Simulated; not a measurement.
**WSi (triplet): B3LYP, wB97M-V, B2PLYP over vertical spin and charge gaps, def2-QZVPP**

Aim: run WSi (triplet) with these functionals over vertical spin and charge gaps, and hold them against the top wave-function level at the same points.

Computed with an electronic-structure code, Gaussian basis. Level: def2-QZVPP, all electrons in the functionals, frozen cores in the correlation of double hybrids and RPA.

The runs, in order: B3LYP, wB97M-V, B2PLYP, at charge 0, triplet; charge 0, singlet; charge 0, quintet; charge 1, doublet; charge 1, quartet.

2 further runs of the same task are left out: 2 set aside as unsound or not needed.

## (1) What is computed

The geometry is a PBE0/def2-TZVP stationary point (not a proven minimum). No spin-orbit coupling is included. Elements past krypton take def2 core potentials.

2 atoms, charge 0, spin multiplicity 3.

Atoms are counted from 1 here; the program's logs count them from 0.

Bond lengths: W1–Si2 2.218 Å.

As a file:

```xyz
2
SiW
W     0.0000    0.0000    0.0000
Si    0.0000    0.0000    2.2182
```

No dispersion term is added; wB97M-V holds VV10 nonlocal correlation. B3LYP takes the VWN-RPA correlation.

The geometry shown and the zero of energy belong to the point charge 0, triplet. The yardstick, UCCSD(T), and other wave-function levels (R restricted, U unrestricted, valence and pair active spaces) come from earlier runs.

## (2) B3LYP, charge 0, triplet

in.yaml reads:

```yaml
crystal:
  periodic: [false, false, false]
  atoms:
    - {symbol: W, position_ang: [0.000000, 0.000000, 0.000000]}
    - {symbol: Si, position_ang: [0.000000, 0.000000, 2.218234]}
basis:
  gaussian: {orbitals: "def2-QZVPP.json"}
magnetization: {spin_polarized: true, initial_magnetization: 2}
hamiltonian: {xc: {name: B3LYP}}
```

Launch:

```console
$ dft run in.yaml --threads 2 --pin off --events-out ev --progress --plain --max-ram 24576MiB --backend cuda --devices 0, --max-vram 18GiB
```

The program printed:

```text
Functional definition: B3LYP
  name "B3LYP"
  cite "Stephens, Devlin, Chabalowski & Frisch, J. Phys. Chem. 98, 11623 (1994) doi:10.1021/j100096a001"
  cite "Becke, Phys. Rev. A 38, 3098 (1988) doi:10.1103/PhysRevA.38.3098"
  cite "Lee, Yang & Parr, Phys. Rev. B 37, 785 (1988) doi:10.1103/PhysRevB.37.785"
  cite "Vosko, Wilk & Nusair, Can. J. Phys. 58, 1200 (1980) doi:10.1139/p80-159"
  parameter a0 = 0.2
  parameter ax = 0.72
  parameter ac = 0.81
  exchange = (1 - a0 - ax)*slater_x + ax*b88_x + a0*exact_x
  correlation = (1 - ac)*vwn_rpa_c + ac*lyp_c
824 factors; their error is unknown
mean field evaluation 1: about -9696.0665 eV, gradient 2.6e1 eV
mean field evaluation 2: about -9686.1619 eV, gradient 4.9e1 eV
mean field evaluation 4: about -9699.4620 eV, gradient 6.9e0 eV
mean field evaluation 8: about -9699.7687 eV, gradient 1.5e-1 eV
mean field evaluation 16: about -9699.7877 eV, gradient 2.4e-3 eV
mean field evaluation 32: about -9699.3982 eV, gradient 5.5e0 eV
mean field -9699.78765816 eV, -356.4606216851 hartree, gradient 6.2e-6 eV, S^2 2.110894; 3 other end points of the search recorded, 0 dependent functions left out
reference -9699.78783396 eV, -356.4606281456 hartree; 15, 13 occupied and 136, 138 virtual orbitals, 824 factors
Total energy: -9699.78783396 eV, -356.4606281456 hartree
```

Wall time 9.5 s (1 × H100 (card shared with other runs) with 2 threads of AMD EPYC 7R13, shared host); peak host memory 0.83 GiB.

From the report: ⟨S²⟩ of the determinant 2.111 (pure triplet: 2.00).

## (3) B3LYP, charge 0, singlet

Edit in.yaml of step 2 so:

```diff
@@ -7,3 +7,3 @@
   gaussian: {orbitals: "def2-QZVPP.json"}
-magnetization: {spin_polarized: true, initial_magnetization: 2}
+magnetization: {spin_polarized: true, initial_magnetization: 0}
 hamiltonian: {xc: {name: B3LYP}}
```

The command is unchanged.

The program printed (excerpt; [...] marks lines left out):

```text
Functional definition: B3LYP
  name "B3LYP"
  cite "Stephens, Devlin, Chabalowski & Frisch, J. Phys. Chem. 98, 11623 (1994) doi:10.1021/j100096a001"
  cite "Becke, Phys. Rev. A 38, 3098 (1988) doi:10.1103/PhysRevA.38.3098"
  cite "Lee, Yang & Parr, Phys. Rev. B 37, 785 (1988) doi:10.1103/PhysRevB.37.785"
  cite "Vosko, Wilk & Nusair, Can. J. Phys. 58, 1200 (1980) doi:10.1139/p80-159"
[...]
824 factors; their error is unknown
[...]
mean field -9699.57824090 eV, -356.4529257429 hartree, gradient 2.7e-6 eV, S^2 1.041307; 12 other end points of the search recorded, 0 dependent functions left out
reference -9699.57841654 eV, -356.4529321973 hartree; 14, 14 occupied and 137, 137 virtual orbitals, 824 factors
Total energy: -9699.57841654 eV, -356.4529321973 hartree
```

Run time: 20 s. Hardware: 1 × H100 (card shared with other runs) with 2 threads of AMD EPYC 7R13, shared host; peak host memory 0.83 GiB.

From the report: ⟨S²⟩ of the determinant 1.041 (pure singlet: 0.00). The determinant is far from a pure spin state, so its energy mixes those of several spin states (harmless only where they are near-degenerate, as at dissociation).

From charge 0, triplet: +20.2 kJ/mol.

## (4) B3LYP, charge 0, quintet

Edit in.yaml of step 3 so:

```diff
@@ -7,3 +7,3 @@
   gaussian: {orbitals: "def2-QZVPP.json"}
-magnetization: {spin_polarized: true, initial_magnetization: 0}
+magnetization: {spin_polarized: true, initial_magnetization: 4}
 hamiltonian: {xc: {name: B3LYP}}
```

The command is unchanged.

The program printed (excerpt; [...] marks lines left out):

```text
Functional definition: B3LYP
  name "B3LYP"
  cite "Stephens, Devlin, Chabalowski & Frisch, J. Phys. Chem. 98, 11623 (1994) doi:10.1021/j100096a001"
  cite "Becke, Phys. Rev. A 38, 3098 (1988) doi:10.1103/PhysRevA.38.3098"
  cite "Lee, Yang & Parr, Phys. Rev. B 37, 785 (1988) doi:10.1103/PhysRevB.37.785"
  cite "Vosko, Wilk & Nusair, Can. J. Phys. 58, 1200 (1980) doi:10.1139/p80-159"
[...]
824 factors; their error is unknown
[...]
mean field -9699.84079088 eV, -356.4625742766 hartree, gradient 6.4e-6 eV, S^2 6.120965; 8 other end points of the search recorded, 0 dependent functions left out
reference -9699.84096641 eV, -356.4625807272 hartree; 16, 12 occupied and 135, 139 virtual orbitals, 824 factors
Total energy: -9699.84096641 eV, -356.4625807272 hartree
```

Run time: 11 s. Hardware: 1 × H100 (card shared with other runs) with 2 threads of AMD EPYC 7R13, shared host; peak host memory 0.82 GiB.

From the report: ⟨S²⟩ of the determinant 6.121 (pure quintet: 6.00).

From charge 0, triplet: -5.1 kJ/mol.

## (5) B3LYP, charge 1, doublet

Edit in.yaml of step 4 so:

```diff
@@ -7,3 +7,4 @@
   gaussian: {orbitals: "def2-QZVPP.json"}
-magnetization: {spin_polarized: true, initial_magnetization: 4}
+total_charge: 1
+magnetization: {spin_polarized: true, initial_magnetization: 1}
 hamiltonian: {xc: {name: B3LYP}}
```

The command is unchanged.

The program printed (excerpt; [...] marks lines left out):

```text
Functional definition: B3LYP
  name "B3LYP"
  cite "Stephens, Devlin, Chabalowski & Frisch, J. Phys. Chem. 98, 11623 (1994) doi:10.1021/j100096a001"
  cite "Becke, Phys. Rev. A 38, 3098 (1988) doi:10.1103/PhysRevA.38.3098"
  cite "Lee, Yang & Parr, Phys. Rev. B 37, 785 (1988) doi:10.1103/PhysRevB.37.785"
  cite "Vosko, Wilk & Nusair, Can. J. Phys. 58, 1200 (1980) doi:10.1139/p80-159"
[...]
824 factors; their error is unknown
[...]
mean field -9691.78254123 eV, -356.1664390639 hartree, gradient 6.9e-6 eV, S^2 1.829179; 11 other end points of the search recorded, 0 dependent functions left out
reference -9691.78273162 eV, -356.1664460608 hartree; 14, 13 occupied and 137, 138 virtual orbitals, 824 factors
Total energy: -9691.78273162 eV, -356.1664460608 hartree
```

It took 23 s on 1 × H100 (card shared with other runs) with 2 threads of AMD EPYC 7R13, shared host; peak host memory 0.83 GiB.

From the report: ⟨S²⟩ of the determinant 1.829 (pure doublet: 0.75). The determinant is far from a pure spin state, so its energy mixes those of several spin states (harmless only where they are near-degenerate, as at dissociation).

From charge 0, triplet: +772.4 kJ/mol.

## (6) B3LYP, charge 1, quartet

Edit in.yaml of step 5 so:

```diff
@@ -8,3 +8,3 @@
 total_charge: 1
-magnetization: {spin_polarized: true, initial_magnetization: 1}
+magnetization: {spin_polarized: true, initial_magnetization: 3}
 hamiltonian: {xc: {name: B3LYP}}
```

Launched as before.

The program printed (excerpt; [...] marks lines left out):

```text
Functional definition: B3LYP
  name "B3LYP"
  cite "Stephens, Devlin, Chabalowski & Frisch, J. Phys. Chem. 98, 11623 (1994) doi:10.1021/j100096a001"
  cite "Becke, Phys. Rev. A 38, 3098 (1988) doi:10.1103/PhysRevA.38.3098"
  cite "Lee, Yang & Parr, Phys. Rev. B 37, 785 (1988) doi:10.1103/PhysRevB.37.785"
  cite "Vosko, Wilk & Nusair, Can. J. Phys. 58, 1200 (1980) doi:10.1139/p80-159"
[...]
824 factors; their error is unknown
[...]
mean field -9692.08857996 eV, -356.1776857801 hartree, gradient 9.3e-6 eV, S^2 3.970613; 11 other end points of the search recorded, 0 dependent functions left out
reference -9692.08876912 eV, -356.1776927313 hartree; 15, 12 occupied and 136, 139 virtual orbitals, 824 factors
Total energy: -9692.08876912 eV, -356.1776927313 hartree
```

Wall time 19 s (1 × H100 (card shared with other runs) with 2 threads of AMD EPYC 7R13, shared host); peak host memory 0.83 GiB.

From the report: ⟨S²⟩ of the determinant 3.971 (pure quartet: 3.75).

From charge 0, triplet: +742.8 kJ/mol.

## (7) wB97M-V, charge 0, triplet

in.yaml reads:

```yaml
crystal:
  periodic: [false, false, false]
  atoms:
    - {symbol: W, position_ang: [0.000000, 0.000000, 0.000000]}
    - {symbol: Si, position_ang: [0.000000, 0.000000, 2.218234]}
basis:
  gaussian: {orbitals: "def2-QZVPP.json"}
magnetization: {spin_polarized: true, initial_magnetization: 2}
hamiltonian: {xc: {name: wB97M-V}}
output: {orbitals: {seedname: orbitals}}
```

The command is unchanged.

The program printed (excerpt; [...] marks lines left out):

```text
Functional definition: wB97M-V
  name "wB97M-V"
  cite "Mardirossian & Head-Gordon, J. Chem. Phys. 144, 214110 (2016) doi:10.1063/1.4952647"
  cite "Becke, J. Chem. Phys. 107, 8554 (1997) doi:10.1063/1.475007"
  cite "Vydrov & Van Voorhis, J. Chem. Phys. 133, 244103 (2010) doi:10.1063/1.3521275"
  # Of w^i u^j: cxij and so on, Table III.
[...]
  gx(w, u) = 1 - cx + cx01*u + cx10*w
  gss(w, u) = css00 + css04*u^4 + css10*w + css20*w^2 + css43*w^4*u^3
  gos(w, u) = cos00 + cos10*w + (cos20 + cos21*u)*w^2 + (cos60 + cos61*u)*w^6
[...]
      + integral(e_c_pw_mod_opposite_spin*gos(b97_w_opposite, b97_u_opposite)) + vv10(b, c)
787 factors; their error is unknown
156 factors; integrals over basis functions are off by at most 3.2e-4 eV
[...]
mean field -9695.18616008 eV, -356.2915197498 hartree, gradient 1.1e-5 eV, S^2 2.252902; 2 other end points of the search recorded, 0 dependent functions left out
reference -9695.18619653 eV, -356.2915210891 hartree; 15, 13 occupied and 136, 138 virtual orbitals, 787 factors
Total energy: -9695.18619653 eV, -356.2915210891 hartree
```

It took 12 s on 1 × H100 (card shared with other runs) with 2 threads of AMD EPYC 7R13, shared host; peak host memory 0.96 GiB.

From the report: ⟨S²⟩ of the determinant 2.253 (pure triplet: 2.00).

## (8) wB97M-V, charge 0, singlet

Edit in.yaml of step 7 so:

```diff
@@ -7,3 +7,3 @@
   gaussian: {orbitals: "def2-QZVPP.json"}
-magnetization: {spin_polarized: true, initial_magnetization: 2}
+magnetization: {spin_polarized: true, initial_magnetization: 0}
 hamiltonian: {xc: {name: wB97M-V}}
```

The command is unchanged.

The program printed (excerpt; [...] marks lines left out):

```text
Functional definition: wB97M-V
  name "wB97M-V"
  cite "Mardirossian & Head-Gordon, J. Chem. Phys. 144, 214110 (2016) doi:10.1063/1.4952647"
  cite "Becke, J. Chem. Phys. 107, 8554 (1997) doi:10.1063/1.475007"
  cite "Vydrov & Van Voorhis, J. Chem. Phys. 133, 244103 (2010) doi:10.1063/1.3521275"
  # Of w^i u^j: cxij and so on, Table III.
[...]
  gx(w, u) = 1 - cx + cx01*u + cx10*w
  gss(w, u) = css00 + css04*u^4 + css10*w + css20*w^2 + css43*w^4*u^3
  gos(w, u) = cos00 + cos10*w + (cos20 + cos21*u)*w^2 + (cos60 + cos61*u)*w^6
[...]
      + integral(e_c_pw_mod_opposite_spin*gos(b97_w_opposite, b97_u_opposite)) + vv10(b, c)
787 factors; their error is unknown
156 factors; integrals over basis functions are off by at most 3.2e-4 eV
[...]
mean field -9694.96063520 eV, -356.2832318632 hartree, gradient 5.5e-6 eV, S^2 0.927655; 7 other end points of the search recorded, 0 dependent functions left out
reference -9694.96067203 eV, -356.2832332169 hartree; 14, 14 occupied and 137, 137 virtual orbitals, 787 factors
Total energy: -9694.96067203 eV, -356.2832332169 hartree
```

Run time: 15 s. Hardware: 1 × H100 (card shared with other runs) with 2 threads of AMD EPYC 7R13, shared host; peak host memory 0.96 GiB.

From the report: ⟨S²⟩ of the determinant 0.928 (pure singlet: 0.00). The determinant is far from a pure spin state, so its energy mixes those of several spin states (harmless only where they are near-degenerate, as at dissociation).

From charge 0, triplet: +21.8 kJ/mol.

## (9) wB97M-V, charge 0, quintet

Edit in.yaml of step 8 so:

```diff
@@ -7,3 +7,3 @@
   gaussian: {orbitals: "def2-QZVPP.json"}
-magnetization: {spin_polarized: true, initial_magnetization: 0}
+magnetization: {spin_polarized: true, initial_magnetization: 4}
 hamiltonian: {xc: {name: wB97M-V}}
```

The command is unchanged.

The program printed (excerpt; [...] marks lines left out):

```text
Functional definition: wB97M-V
  name "wB97M-V"
  cite "Mardirossian & Head-Gordon, J. Chem. Phys. 144, 214110 (2016) doi:10.1063/1.4952647"
  cite "Becke, J. Chem. Phys. 107, 8554 (1997) doi:10.1063/1.475007"
  cite "Vydrov & Van Voorhis, J. Chem. Phys. 133, 244103 (2010) doi:10.1063/1.3521275"
  # Of w^i u^j: cxij and so on, Table III.
[...]
  gx(w, u) = 1 - cx + cx01*u + cx10*w
  gss(w, u) = css00 + css04*u^4 + css10*w + css20*w^2 + css43*w^4*u^3
  gos(w, u) = cos00 + cos10*w + (cos20 + cos21*u)*w^2 + (cos60 + cos61*u)*w^6
[...]
      + integral(e_c_pw_mod_opposite_spin*gos(b97_w_opposite, b97_u_opposite)) + vv10(b, c)
787 factors; their error is unknown
156 factors; integrals over basis functions are off by at most 3.2e-4 eV
[...]
mean field -9695.43161868 eV, -356.3005401868 hartree, gradient 2.0e-5 eV, S^2 6.204779; 5 other end points of the search recorded, 0 dependent functions left out
reference -9695.43165552 eV, -356.3005415407 hartree; 16, 12 occupied and 135, 139 virtual orbitals, 787 factors
Total energy: -9695.43165552 eV, -356.3005415407 hartree
```

Wall time 20 s (1 × H100 (card shared with other runs) with 2 threads of AMD EPYC 7R13, shared host); peak host memory 0.95 GiB.

From the report: ⟨S²⟩ of the determinant 6.205 (pure quintet: 6.00).

From charge 0, triplet: -23.7 kJ/mol.

## (10) wB97M-V, charge 1, doublet

Edit in.yaml of step 9 so:

```diff
@@ -7,3 +7,4 @@
   gaussian: {orbitals: "def2-QZVPP.json"}
-magnetization: {spin_polarized: true, initial_magnetization: 4}
+total_charge: 1
+magnetization: {spin_polarized: true, initial_magnetization: 1}
 hamiltonian: {xc: {name: wB97M-V}}
```

Same command.

The program printed (excerpt; [...] marks lines left out):

```text
Functional definition: wB97M-V
  name "wB97M-V"
  cite "Mardirossian & Head-Gordon, J. Chem. Phys. 144, 214110 (2016) doi:10.1063/1.4952647"
  cite "Becke, J. Chem. Phys. 107, 8554 (1997) doi:10.1063/1.475007"
  cite "Vydrov & Van Voorhis, J. Chem. Phys. 133, 244103 (2010) doi:10.1063/1.3521275"
  # Of w^i u^j: cxij and so on, Table III.
[...]
  gx(w, u) = 1 - cx + cx01*u + cx10*w
  gss(w, u) = css00 + css04*u^4 + css10*w + css20*w^2 + css43*w^4*u^3
  gos(w, u) = cos00 + cos10*w + (cos20 + cos21*u)*w^2 + (cos60 + cos61*u)*w^6
[...]
      + integral(e_c_pw_mod_opposite_spin*gos(b97_w_opposite, b97_u_opposite)) + vv10(b, c)
787 factors; their error is unknown
156 factors; integrals over basis functions are off by at most 3.2e-4 eV
[...]
mean field -9687.38166917 eV, -356.0047099987 hartree, gradient 3.3e-6 eV, S^2 1.934071; 15 other end points of the search recorded, 0 dependent functions left out
reference -9687.38171145 eV, -356.0047115525 hartree; 14, 13 occupied and 137, 138 virtual orbitals, 787 factors
Total energy: -9687.38171145 eV, -356.0047115525 hartree
```

Run time: 36 s. Hardware: 1 × H100 (card shared with other runs) with 2 threads of AMD EPYC 7R13, shared host; peak host memory 0.97 GiB.

From the report: ⟨S²⟩ of the determinant 1.934 (pure doublet: 0.75). The determinant is far from a pure spin state, so its energy mixes those of several spin states (harmless only where they are near-degenerate, as at dissociation).

From charge 0, triplet: +753.0 kJ/mol.

## (11) wB97M-V, charge 1, quartet

Edit in.yaml of step 10 so:

```diff
@@ -8,3 +8,3 @@
 total_charge: 1
-magnetization: {spin_polarized: true, initial_magnetization: 1}
+magnetization: {spin_polarized: true, initial_magnetization: 3}
 hamiltonian: {xc: {name: wB97M-V}}
```

Same command.

The program printed (excerpt; [...] marks lines left out):

```text
Functional definition: wB97M-V
  name "wB97M-V"
  cite "Mardirossian & Head-Gordon, J. Chem. Phys. 144, 214110 (2016) doi:10.1063/1.4952647"
  cite "Becke, J. Chem. Phys. 107, 8554 (1997) doi:10.1063/1.475007"
  cite "Vydrov & Van Voorhis, J. Chem. Phys. 133, 244103 (2010) doi:10.1063/1.3521275"
  # Of w^i u^j: cxij and so on, Table III.
[...]
  gx(w, u) = 1 - cx + cx01*u + cx10*w
  gss(w, u) = css00 + css04*u^4 + css10*w + css20*w^2 + css43*w^4*u^3
  gos(w, u) = cos00 + cos10*w + (cos20 + cos21*u)*w^2 + (cos60 + cos61*u)*w^6
[...]
      + integral(e_c_pw_mod_opposite_spin*gos(b97_w_opposite, b97_u_opposite)) + vv10(b, c)
787 factors; their error is unknown
156 factors; integrals over basis functions are off by at most 3.2e-4 eV
[...]
mean field -9687.86850044 eV, -356.0226007179 hartree, gradient 8.8e-6 eV, S^2 3.818744; 5 other end points of the search recorded, 0 dependent functions left out
reference -9687.86854224 eV, -356.0226022540 hartree; 15, 12 occupied and 136, 139 virtual orbitals, 787 factors
Total energy: -9687.86854224 eV, -356.0226022540 hartree
```

Run time: 12 s. Hardware: 1 × H100 (card shared with other runs) with 2 threads of AMD EPYC 7R13, shared host; peak host memory 0.95 GiB.

From the report: ⟨S²⟩ of the determinant 3.819 (pure quartet: 3.75).

From charge 0, triplet: +706.0 kJ/mol.

## (12) B2PLYP, charge 0, triplet

in.yaml reads:

```yaml
crystal:
  periodic: [false, false, false]
  atoms:
    - {symbol: W, position_ang: [0.000000, 0.000000, 0.000000]}
    - {symbol: Si, position_ang: [0.000000, 0.000000, 2.218234]}
basis:
  gaussian: {orbitals: "def2-QZVPP.json"}
magnetization: {spin_polarized: true, initial_magnetization: 2}
hamiltonian: {xc: {name: B2PLYP}}
correlation: {electrons: outside_noble_gas}
```

The command is unchanged.

The program printed (excerpt; [...] marks lines left out):

```text
Functional definition: B2PLYP
  name "B2PLYP"
  cite "Grimme, J. Chem. Phys. 124, 034108 (2006) doi:10.1063/1.2148954"
  cite "Becke, Phys. Rev. A 38, 3098 (1988) doi:10.1103/PhysRevA.38.3098"
  cite "Lee, Yang & Parr, Phys. Rev. B 37, 785 (1988) doi:10.1103/PhysRevB.37.785"
[...]
910 factors; integrals over basis functions are off by at most 1.2e-3 eV
[...]
mean field -9687.43505184 eV, -356.0066717759 hartree, gradient 3.5e-6 eV, S^2 2.663325; 15 other end points of the search recorded, 0 dependent functions left out
9 core orbitals not correlated: weight in the atoms' cores, before any rotation towards them, 0.999 or more for the frozen orbitals, at most 0.001 for the correlated occupied ones
reference -9687.43516071 eV, -356.0066757768 hartree; 6, 4 occupied and 136, 138 virtual orbitals, 910 factors
second order -9.63987295 eV of doubles, -0.00000000 eV of singles
Total energy: -9690.03792641 eV, -356.1023256519 hartree
```

It took 15 s on 1 × H100 (card shared with other runs) with 2 threads of AMD EPYC 7R13, shared host; peak host memory 0.88 GiB.

From the report: ⟨S²⟩ of the determinant 2.663 (pure triplet: 2.00). The determinant is far from a pure spin state, so its energy mixes those of several spin states (harmless only where they are near-degenerate, as at dissociation).

## (13) B2PLYP, charge 0, singlet

Edit in.yaml of step 12 so:

```diff
@@ -7,3 +7,3 @@
   gaussian: {orbitals: "def2-QZVPP.json"}
-magnetization: {spin_polarized: true, initial_magnetization: 2}
+magnetization: {spin_polarized: true, initial_magnetization: 0}
 hamiltonian: {xc: {name: B2PLYP}}
```

Same command.

The program printed (excerpt; [...] marks lines left out):

```text
Functional definition: B2PLYP
  name "B2PLYP"
  cite "Grimme, J. Chem. Phys. 124, 034108 (2006) doi:10.1063/1.2148954"
  cite "Becke, Phys. Rev. A 38, 3098 (1988) doi:10.1103/PhysRevA.38.3098"
  cite "Lee, Yang & Parr, Phys. Rev. B 37, 785 (1988) doi:10.1103/PhysRevB.37.785"
[...]
910 factors; integrals over basis functions are off by at most 1.2e-3 eV
[...]
mean field -9686.99050648 eV, -355.9903350353 hartree, gradient 2.8e-6 eV, S^2 1.497615; 20 other end points of the search recorded, 0 dependent functions left out
9 core orbitals not correlated: weight in the atoms' cores, before any rotation towards them, 0.999 or more for the frozen orbitals, at most 0.001 for the correlated occupied ones
reference -9686.99061616 eV, -355.9903390659 hartree; 5, 5 occupied and 137, 137 virtual orbitals, 910 factors
second order -10.73649330 eV of doubles, -0.00000000 eV of singles
Total energy: -9689.88946936 eV, -356.0968699558 hartree
```

It took 18 s on 1 × H100 (card shared with other runs) with 2 threads of AMD EPYC 7R13, shared host; peak host memory 0.89 GiB.

From the report: ⟨S²⟩ of the determinant 1.498 (pure singlet: 0.00). The determinant is far from a pure spin state, so its energy mixes those of several spin states (harmless only where they are near-degenerate, as at dissociation).

From charge 0, triplet: +14.3 kJ/mol.

[end of part 1 of 2]
